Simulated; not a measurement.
**GaNH₂ (singlet): PBE, r2SCAN, PBE0, B3LYP, wB97X-V, wB97M-V, B2PLYP, RPA-PBE over vertical spin and charge gaps, cc-pVDZ**

Aim: run GaNH₂ (singlet) with these functionals over vertical spin and charge gaps, and hold them against the top wave-function level at the same points.

Computed with an electronic-structure code, Gaussian basis. Level: cc-pVDZ, all electrons in the functionals, frozen cores in the correlation of double hybrids and RPA.

The runs, in order: PBE, r2SCAN, PBE0, B3LYP, wB97X-V, wB97M-V, B2PLYP, RPA-PBE, at charge 0, singlet; charge 0, triplet; charge 1, doublet (not every functional at every point).

5 further runs of the same task are left out: 4 for a known fault of the program, 1 set aside as unsound or not needed.

### 1 The system

The geometry is a PBE0/def2-TZVP stationary point (not a proven minimum). No spin-orbit coupling is included. The filled d shell of Ga may be among the frozen orbitals whatever the setting's name suggests; the logs give the count.

4 atoms, charge 0, spin multiplicity 1.

Atoms are counted from 1 here; the program's logs count them from 0.

Bond lengths: N1–Ga2 1.870 Å, N1–H3 1.011 Å, N1–H4 1.011 Å. Angles: Ga2–N1–H3 125.2°, Ga2–N1–H4 125.2°, H3–N1–H4 109.5°.

No dispersion term is added; wB97X-V, wB97M-V hold VV10 nonlocal correlation. B3LYP takes the VWN-RPA correlation.

The geometry shown and the zero of energy belong to the point charge 0, singlet. The yardstick, RCCSDTQ, and other wave-function levels (R restricted, U unrestricted, valence and pair active spaces) come from earlier runs.

### 2 PBE, charge 0, singlet

Contents of in.yaml:

```yaml
crystal:
  periodic: [false, false, false]
  atoms:
    - {symbol: N, position_ang: [0.000000, 0.000000, 1.506801]}
    - {symbol: Ga, position_ang: [0.000000, 0.000000, -0.363134]}
    - {symbol: H, position_ang: [0.000000, 0.825767, 2.090162]}
    - {symbol: H, position_ang: [0.000000, -0.825767, 2.090162]}
basis:
  gaussian: {orbitals: cc-pVDZ}
hamiltonian: {xc: {name: PBE}}
output: {orbitals: {seedname: orbitals}}
```

Run with:

```
$ dft run in.yaml --threads 1 --pin off --events-out ev --progress --plain --max-ram 2816MiB --backend cpu
```

Log:

```text
Functional definition: PBE
  name "PBE"
  cite "Perdew, Burke & Ernzerhof, Phys. Rev. Lett. 77, 3865 (1996) doi:10.1103/PhysRevLett.77.3865"
  parent pbe
  parameter kappa = 0.804
  parameter beta = 0.06672455060314922
  exchange = pbe_x(kappa = kappa, mu = beta*pi^2/3)
  correlation = pbe_c(beta = beta)
546 factors; integrals over basis functions are off by at most 1.4e-3 eV
mean field evaluation 1: about -53880.6424 eV, gradient 6.7e1 eV
mean field evaluation 2: about -53813.1029 eV, gradient 1.4e2 eV
mean field evaluation 4: about -53889.8770 eV, gradient 8.4e0 eV
mean field evaluation 8: about -53890.2030 eV, gradient 8.6e-2 eV
mean field -53890.20300283 eV, -1980.4284322625 hartree, gradient 4.3e-5 eV, S^2 0.000000; 0 other end points of the search recorded, 0 dependent functions left out
reference -53890.20303239 eV, -1980.4284333489 hartree; 20, 20 occupied and 31, 31 virtual orbitals, 546 factors
Total energy: -53890.20303239 eV, -1980.4284333489 hartree
```

Run time: 0.67 s. Hardware: 1 thread of AMD EPYC 7R13, shared host.

### 3 PBE, charge 0, triplet

in.yaml: that of step 2 with these lines changed.

```diff
@@ -9,2 +9,3 @@
   gaussian: {orbitals: cc-pVDZ}
+magnetization: {spin_polarized: true, initial_magnetization: 2}
 hamiltonian: {xc: {name: PBE}}
```

The command is unchanged.

Log:

```text
Functional definition: PBE
  name "PBE"
  cite "Perdew, Burke & Ernzerhof, Phys. Rev. Lett. 77, 3865 (1996) doi:10.1103/PhysRevLett.77.3865"
  parent pbe
  parameter kappa = 0.804
  parameter beta = 0.06672455060314922
  exchange = pbe_x(kappa = kappa, mu = beta*pi^2/3)
  correlation = pbe_c(beta = beta)
546 factors; integrals over basis functions are off by at most 1.4e-3 eV
mean field evaluation 1: about -53877.8686 eV, gradient 4.6e1 eV
mean field evaluation 2: about -53815.1272 eV, gradient 9.7e1 eV
mean field evaluation 4: about -53881.2000 eV, gradient 2.4e1 eV
mean field evaluation 8: about -53887.1829 eV, gradient 1.4e-1 eV
mean field evaluation 16: about -53887.1810 eV, gradient 6.2e-5 eV
mean field evaluation 32: about -53885.4810 eV, gradient 3.5e-2 eV
mean field evaluation 64: about -53885.5078 eV, gradient 3.0e-1 eV
mean field -53887.18101770 eV, -1980.3173763572 hartree, gradient 9.8e-6 eV, S^2 2.004791; 11 other end points of the search recorded, 0 dependent functions left out
reference -53887.18104983 eV, -1980.3173775380 hartree; 21, 19 occupied and 30, 32 virtual orbitals, 546 factors
Total energy: -53887.18104983 eV, -1980.3173775380 hartree
```

It took 5.5 s on 1 thread of AMD EPYC 7R13, shared host.

From the report: ⟨S²⟩ of the determinant 2.005 (pure triplet: 2.00).

From charge 0, singlet: +3.022 eV.

### 4 PBE, charge 1, doublet

in.yaml: that of step 3 with these lines changed.

```diff
@@ -9,3 +9,4 @@
   gaussian: {orbitals: cc-pVDZ}
-magnetization: {spin_polarized: true, initial_magnetization: 2}
+total_charge: 1
+magnetization: {spin_polarized: true, initial_magnetization: 1}
 hamiltonian: {xc: {name: PBE}}
```

The command is unchanged.

Log:

```text
Functional definition: PBE
  name "PBE"
  cite "Perdew, Burke & Ernzerhof, Phys. Rev. Lett. 77, 3865 (1996) doi:10.1103/PhysRevLett.77.3865"
  parent pbe
  parameter kappa = 0.804
  parameter beta = 0.06672455060314922
  exchange = pbe_x(kappa = kappa, mu = beta*pi^2/3)
  correlation = pbe_c(beta = beta)
546 factors; integrals over basis functions are off by at most 1.4e-3 eV
mean field evaluation 1: about -53854.4066 eV, gradient 7.7e1 eV
mean field evaluation 2: about -53674.3757 eV, gradient 1.2e2 eV
mean field evaluation 4: about -53876.4520 eV, gradient 2.4e1 eV
mean field evaluation 8: about -53880.8668 eV, gradient 8.2e0 eV
mean field evaluation 16: about -53881.3077 eV, gradient 1.1e-3 eV
mean field evaluation 32: about -53881.3469 eV, gradient 2.4e-5 eV
mean field evaluation 64: about -53880.8535 eV, gradient 3.9e0 eV
mean field -53881.34690902 eV, -1980.1029768180 hartree, gradient 1.4e-6 eV, S^2 0.756350; 7 other end points of the search recorded, 0 dependent functions left out
reference -53881.34694085 eV, -1980.1029779875 hartree; 20, 19 occupied and 31, 32 virtual orbitals, 546 factors
Total energy: -53881.34694085 eV, -1980.1029779875 hartree
```

It took 3.4 s on 1 thread of AMD EPYC 7R13, shared host.

From the report: ⟨S²⟩ of the determinant 0.756 (pure doublet: 0.75).

From charge 0, singlet: +8.856 eV.

### 5 r2SCAN, charge 0, singlet

in.yaml: that of step 4 with these lines changed.

```diff
@@ -9,5 +9,2 @@
   gaussian: {orbitals: cc-pVDZ}
-total_charge: 1
-magnetization: {spin_polarized: true, initial_magnetization: 1}
-hamiltonian: {xc: {name: PBE}}
-output: {orbitals: {seedname: orbitals}}
+hamiltonian: {xc: {name: r2SCAN}}
```

The command is unchanged.

Log:

```text
Functional definition: r2SCAN
  name "r2SCAN"
  cite "Furness, Kaplan, Ning, Perdew & Sun, J. Phys. Chem. Lett. 11, 8208 (2020) doi:10.1021/acs.jpclett.0c02405"
  cite "Furness, Kaplan, Ning, Perdew & Sun, J. Phys. Chem. Lett. 11, 9248 (2020) doi:10.1021/acs.jpclett.0c03077"
  parent r2scan
  parameter k0 = 0.174
  parameter k1 = 0.065
  parameter a1 = 4.9479
  exchange = r2scan_x(k0 = k0, k1 = k1, a1 = a1)
  correlation = r2scan_c
546 factors; integrals over basis functions are off by at most 1.4e-3 eV
mean field evaluation 1: about -53890.6717 eV, gradient 6.2e1 eV
mean field evaluation 2: about -53839.7534 eV, gradient 1.3e2 eV
mean field evaluation 4: about -53898.5840 eV, gradient 4.7e0 eV
mean field evaluation 8: about -53898.6782 eV, gradient 2.3e-2 eV
mean field -53898.67825091 eV, -1980.7398918845 hartree, gradient 3.9e-5 eV, S^2 0.000000; 0 other end points of the search recorded, 0 dependent functions left out
reference -53898.67825954 eV, -1980.7398922018 hartree; 20, 20 occupied and 31, 31 virtual orbitals, 546 factors
Total energy: -53898.67825954 eV, -1980.7398922018 hartree
```

Wall time 1.2 s (1 thread of AMD EPYC 7R13, shared host).

### 6 r2SCAN, charge 0, triplet

in.yaml: that of step 5 with these lines changed.

```diff
@@ -9,2 +9,3 @@
   gaussian: {orbitals: cc-pVDZ}
+magnetization: {spin_polarized: true, initial_magnetization: 2}
 hamiltonian: {xc: {name: r2SCAN}}
```

Same command.

Log, cut to the lines that bear on the results:

```text
Functional definition: r2SCAN
  name "r2SCAN"
  cite "Furness, Kaplan, Ning, Perdew & Sun, J. Phys. Chem. Lett. 11, 8208 (2020) doi:10.1021/acs.jpclett.0c02405"
  cite "Furness, Kaplan, Ning, Perdew & Sun, J. Phys. Chem. Lett. 11, 9248 (2020) doi:10.1021/acs.jpclett.0c03077"
  parent r2scan
[...]
546 factors; integrals over basis functions are off by at most 1.4e-3 eV
[...]
mean field -53895.86203171 eV, -1980.6363977379 hartree, gradient 6.0e-5 eV, S^2 2.007307; 13 other end points of the search recorded, 0 dependent functions left out
reference -53895.86204434 eV, -1980.6363982020 hartree; 21, 19 occupied and 30, 32 virtual orbitals, 546 factors
Total energy: -53895.86204434 eV, -1980.6363982020 hartree
```

Run time: 10 s. Hardware: 1 thread of AMD EPYC 7R13, shared host.

From the report: ⟨S²⟩ of the determinant 2.007 (pure triplet: 2.00).

From charge 0, singlet: +2.816 eV.

### 7 r2SCAN, charge 1, doublet

in.yaml: that of step 6 with these lines changed.

```diff
@@ -9,3 +9,5 @@
   gaussian: {orbitals: cc-pVDZ}
-magnetization: {spin_polarized: true, initial_magnetization: 2}
+total_charge: 1
+magnetization: {spin_polarized: true, initial_magnetization: 1}
 hamiltonian: {xc: {name: r2SCAN}}
+output: {forces: true}
```

The command is unchanged.

Log, cut to the lines that bear on the results:

```text
Functional definition: r2SCAN
  name "r2SCAN"
  cite "Furness, Kaplan, Ning, Perdew & Sun, J. Phys. Chem. Lett. 11, 8208 (2020) doi:10.1021/acs.jpclett.0c02405"
  cite "Furness, Kaplan, Ning, Perdew & Sun, J. Phys. Chem. Lett. 11, 9248 (2020) doi:10.1021/acs.jpclett.0c03077"
  parent r2scan
[...]
546 factors; integrals over basis functions are off by at most 1.4e-3 eV
[...]
mean field -53889.80811882 eV, -1980.4139205428 hartree, gradient 3.9e-10 eV, S^2 0.756310; 4 other end points of the search recorded, 0 dependent functions left out
[...]
reference -53889.80813194 eV, -1980.4139210248 hartree; 20, 19 occupied and 31, 32 virtual orbitals, 546 factors
Total energy: -53889.80813194 eV, -1980.4139210248 hartree
Atom 0 at     0.000000     0.000000     1.506801 Å, force     0.000000     0.000000    -1.536979 eV/Å
Atom 1 at     0.000000     0.000000    -0.363134 Å, force    -0.000000    -0.000000     1.838304 eV/Å
Atom 2 at     0.000000     0.825767     2.090162 Å, force    -0.000000     0.802627    -0.150662 eV/Å
Atom 3 at     0.000000    -0.825767     2.090162 Å, force    -0.000000    -0.802627    -0.150662 eV/Å
Dipole moment:     0.000000    -0.000000    -0.022129 e Å
```

It took 14 s on 1 thread of AMD EPYC 7R13, shared host.

From the report: ⟨S²⟩ of the determinant 0.756 (pure doublet: 0.75).

From charge 0, singlet: +8.870 eV.

### 8 PBE0, charge 0, singlet

in.yaml: that of step 7 with these lines changed.

```diff
@@ -9,5 +9,3 @@
   gaussian: {orbitals: cc-pVDZ}
-total_charge: 1
-magnetization: {spin_polarized: true, initial_magnetization: 1}
-hamiltonian: {xc: {name: r2SCAN}}
-output: {forces: true}
+hamiltonian: {xc: {name: PBE0}}
+output: {orbitals: {seedname: orbitals}}
```

Same command.

Log:

```text
Functional definition: PBE0
  name "PBE0"
  cite "Adamo & Barone, J. Chem. Phys. 110, 6158 (1999) doi:10.1063/1.478522"
  cite "Perdew, Burke & Ernzerhof, Phys. Rev. Lett. 77, 3865 (1996) doi:10.1103/PhysRevLett.77.3865"
  parent pbe
  parameter a = 0.25
  parameter kappa = 0.804
  parameter beta = 0.06672455060314922
  exchange = (1 - a)*pbe_x(kappa = kappa, mu = beta*pi^2/3) + a*exact_x
  correlation = pbe_c(beta = beta)
546 factors; integrals over basis functions are off by at most 1.4e-3 eV
mean field evaluation 1: about -53884.5096 eV, gradient 5.6e1 eV
mean field evaluation 2: about -53852.7078 eV, gradient 1.1e2 eV
mean field evaluation 4: about -53891.2312 eV, gradient 2.0e0 eV
mean field evaluation 8: about -53891.2975 eV, gradient 8.4e-2 eV
mean field evaluation 16: about -53891.2975 eV, gradient 8.3e-5 eV
mean field -53891.29752464 eV, -1980.4686551971 hartree, gradient 8.3e-5 eV, S^2 0.000000; 0 other end points of the search recorded, 0 dependent functions left out
reference -53891.29754677 eV, -1980.4686560103 hartree; 20, 20 occupied and 31, 31 virtual orbitals, 546 factors
Total energy: -53891.29754677 eV, -1980.4686560103 hartree
```

Run time: 0.83 s. Hardware: 1 thread of AMD EPYC 7R13, shared host.

The fields below are evaluated on a grid from the run's orbitals.

Frontier orbitals at PBE0/cc-pVDZ, with the share of their density that lies nearest to each atom:

```tsv
orbital	energy (eV)	lies on
HOMO	-6.46	Ga2 78 %; N1 16 %
LUMO	-1.12	Ga2 87 %
```

ELF in a plane through or near 4 of the atoms.

Ten even steps from '0' (0.00) to '9' (0.99):
```
0000000000000000000000000000
0000000000000000000000000000
0000000000000000000000000000
0000012210000000000000000000
0014678751000014664100000000
0138999752000047888300000000
1489997431101279999620000000
2699974211113489999620000000
3899863232125689998410000000
5899842645228664753000000000
5899842646228623753000000000
3899863232125679998410000000
2699974211113489999620000000
1489997431101279999620000000
0138999852000047888300000000
0014788751000014665000000000
0000012210000000000000000000
0000000000000000000000000000
0000000000000000000000000000
0000000000000000000000000000
```
The map spans 8.6 Å across and 6.9 Å up, centred on the molecule. Atoms in the plane (x, y in Å): N1 (0.2, 0.0), Ga2 (-1.7, 0.0), H3 (0.8, 0.8), H4 (0.8, -0.8).

On the surface of density 0.002 e/bohr³ the electrostatic potential runs from -0.85 V near N1 to 1.56 V near Ga2.

### 9 PBE0, charge 0, triplet

in.yaml: that of step 8 with these lines changed.

```diff
@@ -9,2 +9,3 @@
   gaussian: {orbitals: cc-pVDZ}
+magnetization: {spin_polarized: true, initial_magnetization: 2}
 hamiltonian: {xc: {name: PBE0}}
```

The command is unchanged.

Log:

```text
Functional definition: PBE0
  name "PBE0"
  cite "Adamo & Barone, J. Chem. Phys. 110, 6158 (1999) doi:10.1063/1.478522"
  cite "Perdew, Burke & Ernzerhof, Phys. Rev. Lett. 77, 3865 (1996) doi:10.1103/PhysRevLett.77.3865"
  parent pbe
  parameter a = 0.25
  parameter kappa = 0.804
  parameter beta = 0.06672455060314922
  exchange = (1 - a)*pbe_x(kappa = kappa, mu = beta*pi^2/3) + a*exact_x
  correlation = pbe_c(beta = beta)
546 factors; integrals over basis functions are off by at most 1.4e-3 eV
mean field evaluation 1: about -53882.2116 eV, gradient 3.7e1 eV
mean field evaluation 2: about -53848.0316 eV, gradient 7.5e1 eV
mean field evaluation 4: about -53888.3063 eV, gradient 2.0e0 eV
mean field evaluation 8: about -53888.3935 eV, gradient 1.3e-1 eV
mean field evaluation 16: about -53888.3938 eV, gradient 1.0e-4 eV
mean field -53888.39382277 eV, -1980.3619461215 hartree, gradient 6.0e-6 eV, S^2 2.004970; 2 other end points of the search recorded, 0 dependent functions left out
reference -53888.39384677 eV, -1980.3619470037 hartree; 21, 19 occupied and 30, 32 virtual orbitals, 546 factors
Total energy: -53888.39384677 eV, -1980.3619470037 hartree
```

Run time: 1.8 s. Hardware: 1 thread of AMD EPYC 7R13, shared host.

From the report: ⟨S²⟩ of the determinant 2.005 (pure triplet: 2.00).

From charge 0, singlet: +2.904 eV.

### 10 PBE0, charge 1, doublet

in.yaml: that of step 9 with these lines changed.

```diff
@@ -9,4 +9,5 @@
   gaussian: {orbitals: cc-pVDZ}
-magnetization: {spin_polarized: true, initial_magnetization: 2}
+total_charge: 1
+magnetization: {spin_polarized: true, initial_magnetization: 1}
 hamiltonian: {xc: {name: PBE0}}
-output: {orbitals: {seedname: orbitals}}
+output: {forces: true, orbitals: {seedname: orbitals}}
```

Same command.

Log, cut to the lines that bear on the results:

```text
Functional definition: PBE0
  name "PBE0"
  cite "Adamo & Barone, J. Chem. Phys. 110, 6158 (1999) doi:10.1063/1.478522"
  cite "Perdew, Burke & Ernzerhof, Phys. Rev. Lett. 77, 3865 (1996) doi:10.1103/PhysRevLett.77.3865"
  parent pbe
[...]
546 factors; integrals over basis functions are off by at most 1.4e-3 eV
[...]
mean field -53882.43428864 eV, -1980.1429372818 hartree, gradient 4.0e-6 eV, S^2 0.754845; 1 other end points of the search recorded, 0 dependent functions left out
[...]
reference -53882.43431299 eV, -1980.1429381766 hartree; 20, 19 occupied and 31, 32 virtual orbitals, 546 factors
Total energy: -53882.43431299 eV, -1980.1429381766 hartree
Atom 0 at     0.000000     0.000000     1.506801 Å, force    -0.000000    -0.000000    -1.375475 eV/Å
Atom 1 at     0.000000     0.000000    -0.363134 Å, force    -0.000000    -0.000000     1.788492 eV/Å
Atom 2 at     0.000000     0.825767     2.090162 Å, force    -0.000000     0.752951    -0.206508 eV/Å
Atom 3 at     0.000000    -0.825767     2.090162 Å, force    -0.000000    -0.752951    -0.206508 eV/Å
Dipole moment:     0.000000    -0.000000    -0.052318 e Å
```

It took 2.7 s on 1 thread of AMD EPYC 7R13, shared host.

From the report: ⟨S²⟩ of the determinant 0.755 (pure doublet: 0.75).

From charge 0, singlet: +8.863 eV.

### 11 B3LYP, charge 0, singlet

in.yaml: that of step 10 with these lines changed.

```diff
@@ -9,5 +9,2 @@
   gaussian: {orbitals: cc-pVDZ}
-total_charge: 1
-magnetization: {spin_polarized: true, initial_magnetization: 1}
-hamiltonian: {xc: {name: PBE0}}
-output: {forces: true, orbitals: {seedname: orbitals}}
+hamiltonian: {xc: {name: B3LYP}}
```

Same command.

Log, cut to the lines that bear on the results:

```text
Functional definition: B3LYP
  name "B3LYP"
  cite "Stephens, Devlin, Chabalowski & Frisch, J. Phys. Chem. 98, 11623 (1994) doi:10.1021/j100096a001"
  cite "Becke, Phys. Rev. A 38, 3098 (1988) doi:10.1103/PhysRevA.38.3098"
  cite "Lee, Yang & Parr, Phys. Rev. B 37, 785 (1988) doi:10.1103/PhysRevB.37.785"
  cite "Vosko, Wilk & Nusair, Can. J. Phys. 58, 1200 (1980) doi:10.1139/p80-159"
[...]
546 factors; integrals over basis functions are off by at most 1.4e-3 eV
[...]
mean field -53901.46415180 eV, -1980.8422718542 hartree, gradient 3.1e-5 eV, S^2 0.000000; 0 other end points of the search recorded, 0 dependent functions left out
reference -53901.46433963 eV, -1980.8422787567 hartree; 20, 20 occupied and 31, 31 virtual orbitals, 546 factors
Total energy: -53901.46433963 eV, -1980.8422787567 hartree
```

Wall time 0.88 s (1 thread of AMD EPYC 7R13, shared host).

### 12 B3LYP, charge 0, triplet

in.yaml: that of step 11 with these lines changed.

```diff
@@ -9,2 +9,3 @@
   gaussian: {orbitals: cc-pVDZ}
+magnetization: {spin_polarized: true, initial_magnetization: 2}
 hamiltonian: {xc: {name: B3LYP}}
```

The command is unchanged.

Log, cut to the lines that bear on the results:

```text
Functional definition: B3LYP
  name "B3LYP"
  cite "Stephens, Devlin, Chabalowski & Frisch, J. Phys. Chem. 98, 11623 (1994) doi:10.1021/j100096a001"
  cite "Becke, Phys. Rev. A 38, 3098 (1988) doi:10.1103/PhysRevA.38.3098"
  cite "Lee, Yang & Parr, Phys. Rev. B 37, 785 (1988) doi:10.1103/PhysRevB.37.785"
  cite "Vosko, Wilk & Nusair, Can. J. Phys. 58, 1200 (1980) doi:10.1139/p80-159"
[...]
546 factors; integrals over basis functions are off by at most 1.4e-3 eV
[...]
mean field -53898.30638307 eV, -1980.7262259935 hartree, gradient 6.7e-6 eV, S^2 2.002720; 3 other end points of the search recorded, 0 dependent functions left out
reference -53898.30656950 eV, -1980.7262328449 hartree; 21, 19 occupied and 30, 32 virtual orbitals, 546 factors
Total energy: -53898.30656950 eV, -1980.7262328449 hartree
```

Run time: 1.9 s. Hardware: 1 thread of AMD EPYC 7R13, shared host.

From the report: ⟨S²⟩ of the determinant 2.003 (pure triplet: 2.00).

From charge 0, singlet: +3.158 eV.

### 13 B3LYP, charge 1, doublet

in.yaml: that of step 12 with these lines changed.

```diff
@@ -9,3 +9,4 @@
   gaussian: {orbitals: cc-pVDZ}
-magnetization: {spin_polarized: true, initial_magnetization: 2}
+total_charge: 1
+magnetization: {spin_polarized: true, initial_magnetization: 1}
 hamiltonian: {xc: {name: B3LYP}}
```

Same command.

Log, cut to the lines that bear on the results:

```text
Functional definition: B3LYP
  name "B3LYP"
  cite "Stephens, Devlin, Chabalowski & Frisch, J. Phys. Chem. 98, 11623 (1994) doi:10.1021/j100096a001"
  cite "Becke, Phys. Rev. A 38, 3098 (1988) doi:10.1103/PhysRevA.38.3098"
  cite "Lee, Yang & Parr, Phys. Rev. B 37, 785 (1988) doi:10.1103/PhysRevB.37.785"
  cite "Vosko, Wilk & Nusair, Can. J. Phys. 58, 1200 (1980) doi:10.1139/p80-159"
[...]
546 factors; integrals over basis functions are off by at most 1.4e-3 eV
[...]
mean field -53892.48428189 eV, -1980.5122677214 hartree, gradient 1.4e-5 eV, S^2 0.765150; 6 other end points of the search recorded, 0 dependent functions left out
reference -53892.48446388 eV, -1980.5122744095 hartree; 20, 19 occupied and 31, 32 virtual orbitals, 546 factors
Total energy: -53892.48446388 eV, -1980.5122744095 hartree
```

Wall time 4.6 s (1 thread of AMD EPYC 7R13, shared host).

From the report: ⟨S²⟩ of the determinant 0.765 (pure doublet: 0.75).

From charge 0, singlet: +8.980 eV.

### 14 wB97X-V, charge 0, singlet

in.yaml: that of step 13 with these lines changed.

```diff
@@ -9,4 +9,2 @@
   gaussian: {orbitals: cc-pVDZ}
-total_charge: 1
-magnetization: {spin_polarized: true, initial_magnetization: 1}
-hamiltonian: {xc: {name: B3LYP}}
+hamiltonian: {xc: {name: wB97X-V}}
```

The command is unchanged.

Log, cut to the lines that bear on the results:

```text
Functional definition: wB97X-V
  name "wB97X-V"
  cite "Mardirossian & Head-Gordon, Phys. Chem. Chem. Phys. 16, 9904 (2014) doi:10.1039/C3CP54374A"
  cite "Becke, J. Chem. Phys. 107, 8554 (1997) doi:10.1063/1.475007"
  cite "Vydrov & Van Voorhis, J. Chem. Phys. 133, 244103 (2010) doi:10.1063/1.3521275"
[...]
      + integral(e_c_pw_opposite_spin*poly(b97_u_opposite, cos0, cos1)) + vv10(b, c)
546 factors; integrals over basis functions are off by at most 1.4e-3 eV
153 factors; integrals over basis functions are off by at most 8.4e-6 eV
[...]
mean field -53894.50341652 eV, -1980.5864695506 hartree, gradient 1.0e-5 eV, S^2 0.000000; 0 other end points of the search recorded, 0 dependent functions left out
reference -53894.50341511 eV, -1980.5864694988 hartree; 20, 20 occupied and 31, 31 virtual orbitals, 546 factors
Total energy: -53894.50341511 eV, -1980.5864694988 hartree
```

Wall time 2.8 s (1 thread of AMD EPYC 7R13, shared host).

[end of part 1 of 2]
